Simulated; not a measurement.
# ZrCl3 on Al (100), part 4 of 4

This session takes Al and sets out to find where and how strongly ZrCl3 adsorbs.

DFT PBE+D3(BJ), scalar-relativistic, plane waves, PAW.

**6. ZrCl3 at the hollow over Al site**

File input.yaml:

```yaml
crystal:
  lattice:
    - [5.6324246419, 0.0, 0.0]
    - [0.0, 5.6324246419, 0.0]
    - [0.0, 0.0, 25.777835825]
  atoms:
    - { symbol: Al, position: [0.25, 0.25, 0.3297406368] }
    - { symbol: Al, position: [0.25, 0.75, 0.3297406368] }
    - { symbol: Al, position: [0.75, 0.25, 0.3297406368] }
    - { symbol: Al, position: [0.75, 0.75, 0.3297406368] }
    - { symbol: Al, position: [0.5, 0.5, 0.4069916071] }
    - { symbol: Al, position: [0.5, 0.0, 0.4069916071] }
    - { symbol: Al, position: [0.0, 0.5, 0.4069916071] }
    - { symbol: Al, position: [0.0, 0.0, 0.4069916071] }
    - { symbol: Al, position: [0.75, 0.75, 0.4874728472] }
    - { symbol: Al, position: [0.75, 0.25, 0.4874728472] }
    - { symbol: Al, position: [0.25, 0.75, 0.4874728472] }
    - { symbol: Al, position: [0.25, 0.25, 0.4874728472] }
    - { symbol: Al, position: [0.0, 0.0, 0.5675312805] }
    - { symbol: Al, position: [0.0, 0.5, 0.5675312805] }
    - { symbol: Al, position: [0.5, 0.0, 0.5675312805] }
    - { symbol: Al, position: [0.5, 0.5, 0.5675312805] }
    - { symbol: Zr, position: [0.75, 0.75, 0.6528759159] }
    - { symbol: Cl, position: [0.8759875534, 1.1212711308, 0.6840556992] }
    - { symbol: Cl, position: [0.3654759923, 0.6734728564, 0.6840556992] }
    - { symbol: Cl, position: [1.0085364543, 0.4552560128, 0.6840556992] }
basis:
  ecutwfc: 420
kpoints:
  mp_grid: { grid: [5, 5, 1] }
hamiltonian:
  xc: pbe
  dispersion: d3bj
scf:
  occupations: { method: gaussian, width: 0.1 }
output:
  forces: true
  eigenvalues: true
  write_density: true
  write_potential: true
  elf: true
  volumetric_format: npy
relax:
  adjacent_minimum: "off"
  f_tol: 0.03
  max_steps: 70
  constraints: [{ sites: [0, 1, 2, 3, 4, 5, 6, 7] }]
efield:
  axis: 3
  dipole_correction: true
  ramp_width: 0.04
```

Started as:

```bash
$ dft run input.yaml --threads 4 --pin off --max-ram 10240MiB --backend cpu --events-out ev --progress --plain --runs-dir out
```

Log:

```text
Warning: RAYON_NUM_THREADS=4 ignored (pool sized by the plan → 4); use --threads N
Engine: dft, aarch64-unknown-linux-gnu
Pseudopotentials: kind: paw
Pseudopotential: Al, paw, valence charge 3, recommended cutoff 420 eV (normal), Al.paw
Pseudopotential: Zr, paw, valence charge 12, recommended cutoff 420 eV (normal), Zr.paw
Pseudopotential: Cl, paw, valence charge 7, recommended cutoff 420 eV (normal), Cl.paw
Functional definition: PBE
  parameter kappa = 0.804
  parameter beta = 0.06672455060314922
  exchange = pbe_x(kappa = kappa, mu = beta*pi^2/3)
  correlation = pbe_c(beta = beta)
Crystal: 20 atoms, lattice volume = 817.781 Å³
Basis set: ecut = 420 eV, 15979 PW (Γ), exchange–correlation on 80×80×360 points (8 copies of the dense FFT grid, shifted against one another)
Bands: 61, of which v1, the nominal top of the filled ones, is band 41 counted from 1 (40 counted from 0)
Symmetry: 1 space group operations
Space group: P1 (ITA 1), of the structure as read, at distance tolerance 9.4e-5 Å
k-points: 13 of 25 (time reversal used)
Non-local potential: Al, projectors of the file, l = 0: 2, l = 1: 2, l = 2: 1
Non-local potential: Zr, projectors of the file, l = 0: 3, l = 1: 2, l = 2: 2, l = 3: 2
Non-local potential: Cl, projectors of the file, l = 0: 2, l = 1: 2, l = 2: 2
PAW form: soft (Blöchl's): semilocal exchange-correlation on the pseudo side does not see the compensation charge
PAW one-centre angular grid: Al, 110 points (default); XC on 64 Gauss nodes
PAW one-centre angular grid: Zr, 590 points (default); XC on 64 Gauss nodes
PAW one-centre angular grid: Cl, 110 points (default); XC on 64 Gauss nodes
Initial density: superposition of atomic densities (neutral atoms: chi_scale 0, normalization atom), corrected by the library's trained network
Initial wavefunctions: pseudopotential atomic-orbital guess
Functional: x = pbe(κ = 0.804, μ = 0.2195149727645171), c = pbe(β = 0.06672455060314922)
SCF iter   1: F=—  HF=-16025.912789 eV  |F-HF|=—  |Δ(HF+E_count)|=         —  Δρ=3.19e-3  dr2=1.61e0  ethr=1.77e-3  p=-0.029 e·Å  D=-6.33e-3 V/Å  ΔV_dip=0.16 eV  dr2_dipole=7.79e-1  V_vac-E_F(+/−)=4.25/4.08 eV  ⟨swp⟩=12.1  Hψ=4844  notcnv=0  defer=1
efield: sawtooth ramp at fractional position 0.9869 (placed from the atoms, in the widest stretch of the axis that holds none; the zero of the levels goes with the place), width 0.0400; the density the first Hamiltonian is built on has a dipole p = -0.029 e·Å; the dipole correction subtracts the counter field D = -6.33e-3 V/Å, which shifts the + side's vacuum level by +0.16 eV against the − side's; the planar-averaged density in the ramp window peaks in size at 8.3e-6 e/Å³
preconditioner: auto → LDOS  [metal: Δε(μ)=0.045 eV  Ē_g=6.701 eV  σ=0.100 eV  W_gap=0.25  n_scr=102 (ndim 8)  ℏωp=10.8 eV  f_vac=0.492  D(μ)=8.00/eV (n_scr^D=30)  β→1.0]
SCF iter   2: F=—  HF=-16025.859412 eV  |F-HF|=—  |Δ(HF+E_count)|=   5.34e-2  Δρ=1.40e-3  dr2=4.51e-2  ethr=1.77e-3  p=-0.023 e·Å  D=-5.18e-3 V/Å  ΔV_dip=0.13 eV  dr2_dipole=4.18e-4  V_vac-E_F(+/−)=4.47/4.34 eV  ⟨swp⟩=1.0  Hψ=923  notcnv=0  defer=20
SCF iter   3: F=—  HF=-16025.856871 eV  |F-HF|=—  |Δ(HF+E_count)|=   2.54e-3  Δρ=6.44e-4  dr2=1.53e-2  ethr=5.57e-5  p=-0.001 e·Å  D=-2.52e-4 V/Å  ΔV_dip=0.01 eV  dr2_dipole=1.17e-3  V_vac-E_F(+/−)=4.34/4.33 eV  ⟨swp⟩=2.0  Hψ=1150  notcnv=0  defer=75
SCF iter   4: F=—  HF=-16025.855755 eV  |F-HF|=—  |Δ(HF+E_count)|=   1.12e-3  Δρ=1.58e-4  dr2=1.44e-3  ethr=1.89e-5  p=-0.011 e·Å  D=-2.54e-3 V/Å  ΔV_dip=0.07 eV  dr2_dipole=7.27e-4  V_vac-E_F(+/−)=4.40/4.33 eV  ⟨swp⟩=2.0  Hψ=1137  notcnv=0  defer=54
SCF iter   5: F=—  HF=-16025.855687 eV  |F-HF|=—  |Δ(HF+E_count)|=   6.78e-5  Δρ=4.95e-5  dr2=9.35e-5  ethr=1.78e-6  p=-0.009 e·Å  D=-2.08e-3 V/Å  ΔV_dip=0.05 eV  dr2_dipole=1.74e-5  V_vac-E_F(+/−)=4.38/4.33 eV  ⟨swp⟩=2.0  Hψ=1094  notcnv=0  defer=49
SCF iter   6: F=-16025.855694 eV  HF=-16025.855693 eV  |F-HF|=1.18e-6  |Δ(HF+E_count)|=   5.78e-6  Δρ=1.81e-5  dr2=5.29e-6  ethr=2.78e-8  p=-0.010 e·Å  D=-2.19e-3 V/Å  ΔV_dip=0.06 eV  dr2_dipole=6.02e-7  V_vac-E_F(+/−)=4.39/4.33 eV  ⟨swp⟩=33.2  Hψ=10185  notcnv=0
SCF 1 converged in 6 iterations: F = -16025.855694 eV  dr2 = 5.29e-6
relax step   1: F+E_penalty+E_count = -16025.85569401 eV  Δ(F+E_penalty+E_count) = +0.000e0 eV  max|allowed force component| = 7.268e0 eV/Å  Δτ_max = 0.0000 Å  (6 SCF iters, dr2 threshold 2.25e-5 eV, accepted)
[... from here on, the SCF cycles and remarks between the steps are left out ...]
relax step   2: F+E_penalty+E_count = -16027.67425455 eV  Δ(F+E_penalty+E_count) = -1.819e0 eV  max|allowed force component| = 2.955e0 eV/Å  Δτ_max = 0.1945 Å  (5 SCF iters, dr2 threshold 1.00e-4 eV, accepted)
relax step   3: F+E_penalty+E_count = -16028.47153827 eV  Δ(F+E_penalty+E_count) = -7.973e-1 eV  max|allowed force component| = 1.009e0 eV/Å  Δτ_max = 0.1943 Å  (5 SCF iters, dr2 threshold 1.00e-4 eV, accepted)
relax step   4: F+E_penalty+E_count = -16028.82000825 eV  Δ(F+E_penalty+E_count) = -3.485e-1 eV  max|allowed force component| = 5.512e-1 eV/Å  Δτ_max = 0.1934 Å  (6 SCF iters, dr2 threshold 1.00e-4 eV, accepted)
relax step   5: F+E_penalty+E_count = -16029.05819625 eV  Δ(F+E_penalty+E_count) = -2.382e-1 eV  max|allowed force component| = 4.695e-1 eV/Å  Δτ_max = 0.2000 Å  (6 SCF iters, dr2 threshold 3.54e-5 eV, accepted)
relax step   6: F+E_penalty+E_count = -16029.35837720 eV  Δ(F+E_penalty+E_count) = -3.002e-1 eV  max|allowed force component| = 6.785e-1 eV/Å  Δτ_max = 0.1964 Å  (5 SCF iters, dr2 threshold 6.57e-5 eV, accepted)
relax step   7: F+E_penalty+E_count = -16029.63058988 eV  Δ(F+E_penalty+E_count) = -2.722e-1 eV  max|allowed force component| = 6.511e-1 eV/Å  Δτ_max = 0.1954 Å  (5 SCF iters, dr2 threshold 1.00e-4 eV, accepted)
relax step   8: F+E_penalty+E_count = -16029.81743202 eV  Δ(F+E_penalty+E_count) = -1.868e-1 eV  max|allowed force component| = 2.953e-1 eV/Å  Δτ_max = 0.1953 Å  (6 SCF iters, dr2 threshold 1.00e-4 eV, accepted)
relax step   9: F+E_penalty+E_count = -16029.88986192 eV  Δ(F+E_penalty+E_count) = -7.243e-2 eV  max|allowed force component| = 1.841e-1 eV/Å  Δτ_max = 0.2000 Å  (6 SCF iters, dr2 threshold 1.79e-5 eV, accepted)
relax step  10: F+E_penalty+E_count = -16029.94375461 eV  Δ(F+E_penalty+E_count) = -5.389e-2 eV  max|allowed force component| = 2.533e-1 eV/Å  Δτ_max = 0.1950 Å  (7 SCF iters, dr2 threshold 6.97e-6 eV, accepted)
relax step  11: F+E_penalty+E_count = -16029.97638119 eV  Δ(F+E_penalty+E_count) = -3.263e-2 eV  max|allowed force component| = 7.199e-2 eV/Å  Δτ_max = 0.2000 Å  (6 SCF iters, dr2 threshold 2.50e-5 eV, accepted)
relax step  12: F+E_penalty+E_count = -16029.99274719 eV  Δ(F+E_penalty+E_count) = -1.637e-2 eV  max|allowed force component| = 1.438e-1 eV/Å  Δτ_max = 0.1938 Å  (8 SCF iters, accepted)
relax step  13: F+E_penalty+E_count = -16030.00149331 eV  Δ(F+E_penalty+E_count) = -8.746e-3 eV  max|allowed force component| = 9.204e-2 eV/Å  Δτ_max = 0.1947 Å  (7 SCF iters, dr2 threshold 1.67e-6 eV, accepted)
relax step  14: F+E_penalty+E_count = -16030.00520804 eV  Δ(F+E_penalty+E_count) = -3.715e-3 eV  max|allowed force component| = 1.192e-1 eV/Å  Δτ_max = 0.1808 Å  (6 SCF iters, dr2 threshold 3.47e-6 eV, accepted)
relax step  15: F+E_penalty+E_count = -16030.00731698 eV  Δ(F+E_penalty+E_count) = -2.109e-3 eV  max|allowed force component| = 3.240e-2 eV/Å  Δτ_max = 0.0481 Å  (6 SCF iters, dr2 threshold 5.82e-6 eV, accepted)
relax step  16: F+E_penalty+E_count = -16030.00824356 eV  Δ(F+E_penalty+E_count) = -9.266e-4 eV  max|allowed force component| = 7.130e-3 eV/Å  Δτ_max = 0.0402 Å  (7 SCF iters, accepted)
WARN: The output density's exchange-correlation potential varies sharply where the density is thin. Do not read a vacuum level from v_tot or v_xc, or from such a field of the output density. On a cell that repeats whose density bears no net charge and no dipole along the vacuum's axis use v_es (v_loc + v_h of the components); under efield.dipole_correction with no amplitude use v_es + v_field, which holds any external_charges[].barrier, or the levels of the report's work_function block, which leave it out; under a non-zero efield.amplitude the vacuum is tilted and has no level; on a cell that repeats and bears such a dipole with no correction it is tilted too, and efield.dipole_correction with no amplitude gives each side of its ramp a level where efield: is served; in a cell that repeats whose density bears a net charge (total_charge, or a fill off its count) it is curved and has none; of a slab under crystal.periodic whose density bears no net charge use v_es, which has a level on each side, short of where the two are joined; of another it falls or rises all the way out and has none; of a slab beside external_charges read slab_vacuum_level instead, which it has where they leave it neutral. The grid or the basis barely resolves most such structure, and the values can differ between equally converged runs; as a rule a tighter scf.convergence.dr2_threshold does not remove it. Where the density itself ripples (under the LDA too) a higher basis.ecutwfc lessens it. The files hold the spikes' plane waves up to the density's cutoff. Files: v_tot_of_output_density and the like, and their columns of v_z.tsv (output.write_potential); v_xc_of_output_density and the like, and their columns of v_comp_z.tsv (output.write_potential_components). Measured: with its Gaussian average of σ = 0.25 Å subtracted twice, the exchange-correlation potential is over 0.1 eV at 75 of the grid points where the equally averaged density (valence and model cores) is under 1e-3 e/Å³, and 0.524 eV at the most among them, at an averaged density of 8.6e-4 e/Å³. The input density's (outcome.potential() and, of a run that writes arrays, v_tot and v_xc) is over 0.1 eV, so measured, at 77 points of its own thin density, 0.524 eV at the most. See output.write_potential in the manual, Limitations
SCF converged after 7 iterations
Free energy (F): -16030.008244 eV
Harris-Foulkes:  -16030.008244 eV  (|F-HF|=1.23e-8)
Internal energy: -16029.954523 eV  (E = F + TS)
E sigma→0 (E₀):  -16029.981383 eV
Entropy (-TS):   -0.053721 eV (-2.686 meV/atom)
Fermi energy:    0.707919 eV
Dipole field:    D = -0.041493 V/Å  (p = -0.187523 e·Å, saw-weighted, corrected)
Work function:   Φ+ = 5.3343 eV   Φ− = 4.2647 eV
Levels:          The Fermi level and band energies are counted from a zero that moves with the ramp; work functions are not
--- Per-component energies (eV) ---
  E_band       = -585.880229
  E_kinetic    = 1170.171865
  E_local      = -24644.211562  (includes V_loc(G=0)·N_el)
  E_nonlocal   = 332.606039
  E_hartree    = 11845.884157
  E_xc         = -1111.733374
  E_vxc        = -1010.582210  (∫ρ·V_xc dr)
  E_paw        = -12408.772170  (= ΣΔE_a)
  E_vpaw       = -128.781174  (= ΣTr[D̂ρ^β])
  E_aug_tail   = 0.000263  (compensation charges beyond the density's cutoff)
  E_efield     = 0.003890  (sawtooth field / dipole correction)
  E_vefield    = 3.160516  (∫n·V_field dr)
  E_ewald      = 8791.131428
  E_disp       = -5.035058  (pairwise vdW)
  E_smearing   = -0.053721  (= −TS)
  E_closure    = 0.000000  (closes the sum)
  Σ components = -16030.008244   (vs F -16030.008244, Δ=0.00e0)
--- Forces (eV/Å), atoms counted from 1 ---
  atom   1  Al    -0.02390122     0.01617712    -0.17446787
  atom   2  Al     0.03735764    -0.00222489    -0.19470222
  atom   3  Al     0.00829345    -0.03952090    -0.19349934
  atom   4  Al    -0.00579047     0.00610581    -0.23698950
  atom   5  Al    -0.06243896    -0.01913788     0.14936617
  atom   6  Al    -0.01148413     0.00858730     0.16749181
  atom   7  Al     0.03677076    -0.04168776     0.33677155
  atom   8  Al     0.01755768     0.06714696     0.14905774
  atom   9  Al    -0.00044835    -0.00361279    -0.00022417
  atom  10  Al    -0.00188017    -0.00308991     0.00112700
  atom  11  Al    -0.00019776     0.00410173     0.00179491
  atom  12  Al    -0.00166433     0.00341800    -0.00112954
  atom  13  Al     0.00449234    -0.00248672    -0.00145174
  atom  14  Al    -0.00187349     0.00033606    -0.00219640
  atom  15  Al    -0.00411819     0.00550147    -0.00257483
  atom  16  Al     0.00196563    -0.00084936     0.00103638
  atom  17  Zr     0.00004687     0.00027832     0.00049068
  atom  18  Cl    -0.00366295     0.00169499     0.00175377
  atom  19  Cl     0.00386741     0.00243669     0.00238044
  atom  20  Cl     0.00712974    -0.00316093    -0.00395392
  max |Σ_I F_I| component: 8.09e-5 eV/Å
--- Band table (eV; the first three rows and the last of 13) ---
  k-point 0: bands = ["-49.3682", "-27.5343", "-27.5082", "-27.3110", "-16.0875", "-14.7200", "-14.5926", "-10.0892", "-8.8465", "-6.7693", "-5.6517", "-5.5625", "-5.5441", "-5.5244", "-5.2478", "-4.9494", "-4.7381", "-4.3530", "-4.3276", "-4.2146", "-4.1117", "-3.8070", "-3.6421", "-3.4710", "-3.0957", "-2.8784", "-2.5793", "-2.3912", "-2.1618", "-2.1049", "-1.9897", "-1.9099", "-1.7162", "-1.6989", "-1.2186", "-0.6543", "-0.5905", "-0.3068", "-0.2824", "0.1378", "0.1903", "0.6071", "0.6235", "0.9967", "1.0590", "1.3766", "1.4638", "1.9248", "1.9294", "2.0289", "2.1987", "2.2959", "2.4363", "3.1737", "3.2646", "3.4128", "3.4909", "3.9133", "4.0092", "4.3351", "4.5507"]
[... 3 lines left out ...]
--- Relaxed structure (16 steps of the walk, 16 accepted, 0 SCFs on fresh bases) ---
  F+E_penalty+E_count = -16030.00824356 eV   max|allowed force component| = 7.130e-3 eV/Å
  atoms:
    - { symbol: Al, position: [0.25, 0.25, 0.32974063680000004] }
    - { symbol: Al, position: [0.25, 0.75, 0.32974063680000004] }
    - { symbol: Al, position: [0.75, 0.25, 0.32974063680000004] }
    - { symbol: Al, position: [0.75, 0.75, 0.32974063680000004] }
    - { symbol: Al, position: [0.5, 0.5, 0.40699160710000004] }
    - { symbol: Al, position: [0.5, 0.0, 0.40699160710000004] }
    - { symbol: Al, position: [0.0, 0.5, 0.40699160710000004] }
    - { symbol: Al, position: [0.0, 0.0, 0.40699160710000004] }
    - { symbol: Al, position: [0.7435633249766168, 0.7558081196671557, 0.4854448802573813] }
    - { symbol: Al, position: [0.7509737233675394, 0.247644726994535, 0.48880291502118306] }
    - { symbol: Al, position: [0.25158000923155693, 0.7479958556989019, 0.48858776923362657] }
    - { symbol: Al, position: [0.2555576912304943, 0.24289174738436273, 0.49123012238010677] }
    - { symbol: Al, position: [-0.0075193302132539165, -0.014439554066340522, 0.5658024339275557] }
    - { symbol: Al, position: [-0.0059605599736903036, 0.5049604149781795, 0.5645302016931005] }
    - { symbol: Al, position: [0.49926239084750296, -0.000601269459701978, 0.5724314623119338] }
    - { symbol: Al, position: [0.511349178024056, 0.5063807262201364, 0.5655622325900661] }
    - { symbol: Zr, position: [0.7576104934171298, 0.7382460495863606, 0.658520497383315] }
    - { symbol: Cl, position: [0.9693479930685377, 0.976253305232281, 0.7169436084493366] }
    - { symbol: Cl, position: [0.509207915015087, 0.5358948175397501, 0.7163537689129582] }
    - { symbol: Cl, position: [1.0599343019798828, 0.4263535903726409, 0.6518606835070974] }
```

Run time: 7.7 min. Hardware: 4 threads of Arm Neoverse V1, shared host; peak memory 1.7 GiB.

Relaxation path:

| step | E - E(step 1) (eV/cell) | largest force component (eV/Å) |
| --- | --- | --- |
| 1 | 0.0000 | 7.2679 |
| 2 | -1.8186 | 2.9551 |
| 3 | -2.6158 | 1.0093 |
| 4 | -2.9643 | 0.5512 |
| 5 | -3.2025 | 0.4695 |
| 6 | -3.5027 | 0.6785 |
| 7 | -3.7749 | 0.6511 |
| 8 | -3.9617 | 0.2953 |
| 9 | -4.0342 | 0.1841 |
| 10 | -4.0881 | 0.2533 |
| 11 | -4.1207 | 0.0720 |
| 12 | -4.1371 | 0.1438 |
| 13 | -4.1458 | 0.0920 |
| 14 | -4.1495 | 0.1192 |
| 15 | -4.1516 | 0.0324 |
| 16 | -4.1526 | 0.0071 |

Step 1 is the start.

Read from this run: work function 5.33 eV (top face), 4.26 eV (bottom face); dipole along +c -0.188 e·Å per cell.

Plane-averaged electrostatic potential energy of an electron across the slab, counted from the Fermi level:

(z (Å), V (eV)): (2.58, 4.27), (3.15, 4.27), (3.44, 4.26), (4.01, 4.26), (4.30, 4.26), (4.87, 4.26), (5.16, 4.26), (5.73, 4.22), (6.01, 4.17), (6.59, 3.86), (7.16, 2.56), (7.45, 0.91), (8.02, -5.09), (8.31, -5.99), (8.88, -5.85), (9.17, -4.32), (9.74, -3.66), (10.02, -5.69), (10.60, -6.36), (10.88, -5.94), (11.46, -1.85), (12.03, -4.97), (12.32, -6.18), (12.89, -6.16), (13.18, -4.95), (13.75, -2.70), (14.03, -4.81), (14.61, -6.19), (14.89, -5.92), (15.47, -1.50), (16.04, 0.14), (16.33, -2.34), (16.90, -6.30), (17.19, -5.12), (17.76, -0.89), (18.04, -1.96), (18.62, -2.46), (18.90, -0.30), (19.48, 4.38), (19.76, 4.98), (20.34, 5.28), (20.91, 5.33), (21.20, 5.33), (21.77, 5.33), (22.05, 5.33), (22.63, 5.33), (22.91, 5.33), (23.49, 5.33), (23.77, 5.33), (24.35, 5.33)

Density in a lattice plane of the grid's cell (edges 5.63 and 25.78 Å, at 0.000 of the third edge), which holds Al and Cl.

Ten even steps from ' ' (0.00 e/Å³) to '@' (1.69 e/Å³):
```
            
            
            
            
==        ..
@@..      ++
            
..      ....
  ....  ....
  ....  ....
............
  ....  ....
  ....  ....
            
            
            
            
            
            
            
```
Columns run along the first of these edges and rows up along the second, over one cell in 6 and 20 even steps from the bottom left corner. Atoms in the plane (fractional): Al at (0.50, 0.41), Al at (0.00, 0.41), Al at (0.99, 0.57), Al at (0.50, 0.57), Cl at (0.97, 0.72).

ELF in the same plane.

Ten even steps from '0' (0.00) to '9' (0.88):
```
000000
000000
000000
100000
970019
880029
100510
888599
077166
366266
566566
277266
366366
267266
011011
000000
000000
000000
000000
000000
```
Columns run along the first of these edges and rows up along the second, over one cell in 6 and 20 even steps from the bottom left corner. Atoms in the plane (fractional): Al at (0.50, 0.41), Al at (0.00, 0.41), Al at (0.99, 0.57), Al at (0.50, 0.57), Cl at (0.97, 0.72).

Both are smooth fields of the valence electrons: close to the nuclei they are not physical.

Maxima of ELF outside the ion cores: 0.90 in the shell around Cl, 0.7 Å from Cl; 0.88 on the Al–Zr line, 1.1 Å from Al; 0.82 beside Al, off the lines to its neighbours, 1.1 Å from Al.

**7. Adsorption of ZrCl3: the sites compared**

E_ads = E(slab + ZrCl3) − E(slab) − E(free ZrCl3), negative where bound. The free ZrCl3 was computed alone in a box, spin-polarised where it has unpaired electrons: -7427.688 eV. Places are fractions of a and b; there is one adsorbate per 31.7 Å². Heights count from the highest slab atom, and bonded means within 1.25 times the sum of covalent radii.

```tsv
start	ends at	E_ads (eV)	height (Å)	shortest contact (Å)	Δφ, top (eV)	Δ dipole (e·Å)	in one piece
top (Al) at (0.00, 0.00)	(0.24, 0.24), 4 bonded	-2.16	2.22	Cl–Al 2.32	+1.04	-0.191	yes
bridge (Al-Al) at (0.00, 0.25)	(0.76, 0.26), 4 bonded	-2.16	2.22	Cl–Al 2.33	+1.05	-0.193	yes
hollow over Al at (0.75, 0.75)	(0.76, 0.74), 4 bonded	-2.16	2.22	Cl–Al 2.32	+1.04	-0.191	yes
```

**8. What came out**

This closing draws on all 4 parts.

| quantity | value |
| --- | --- |
| ZrCl3: lowest end | E_ads -2.16 eV, from the hollow over Al start, 4 bonded, 2.22 Å high |

In words: The strongest binding of ZrCl3 is 2.16 eV, a strong chemical bond; the ends span 0.00 eV. It raises the work function by 1.04 eV, as a dipole layer with its negative end outwards does. The slab runs have no spin polarisation, while the free adsorbate has its spin; a moment that survived on the surface would lower E_ads. The final runs have no spin polarisation, so a magnetic state may lie lower.
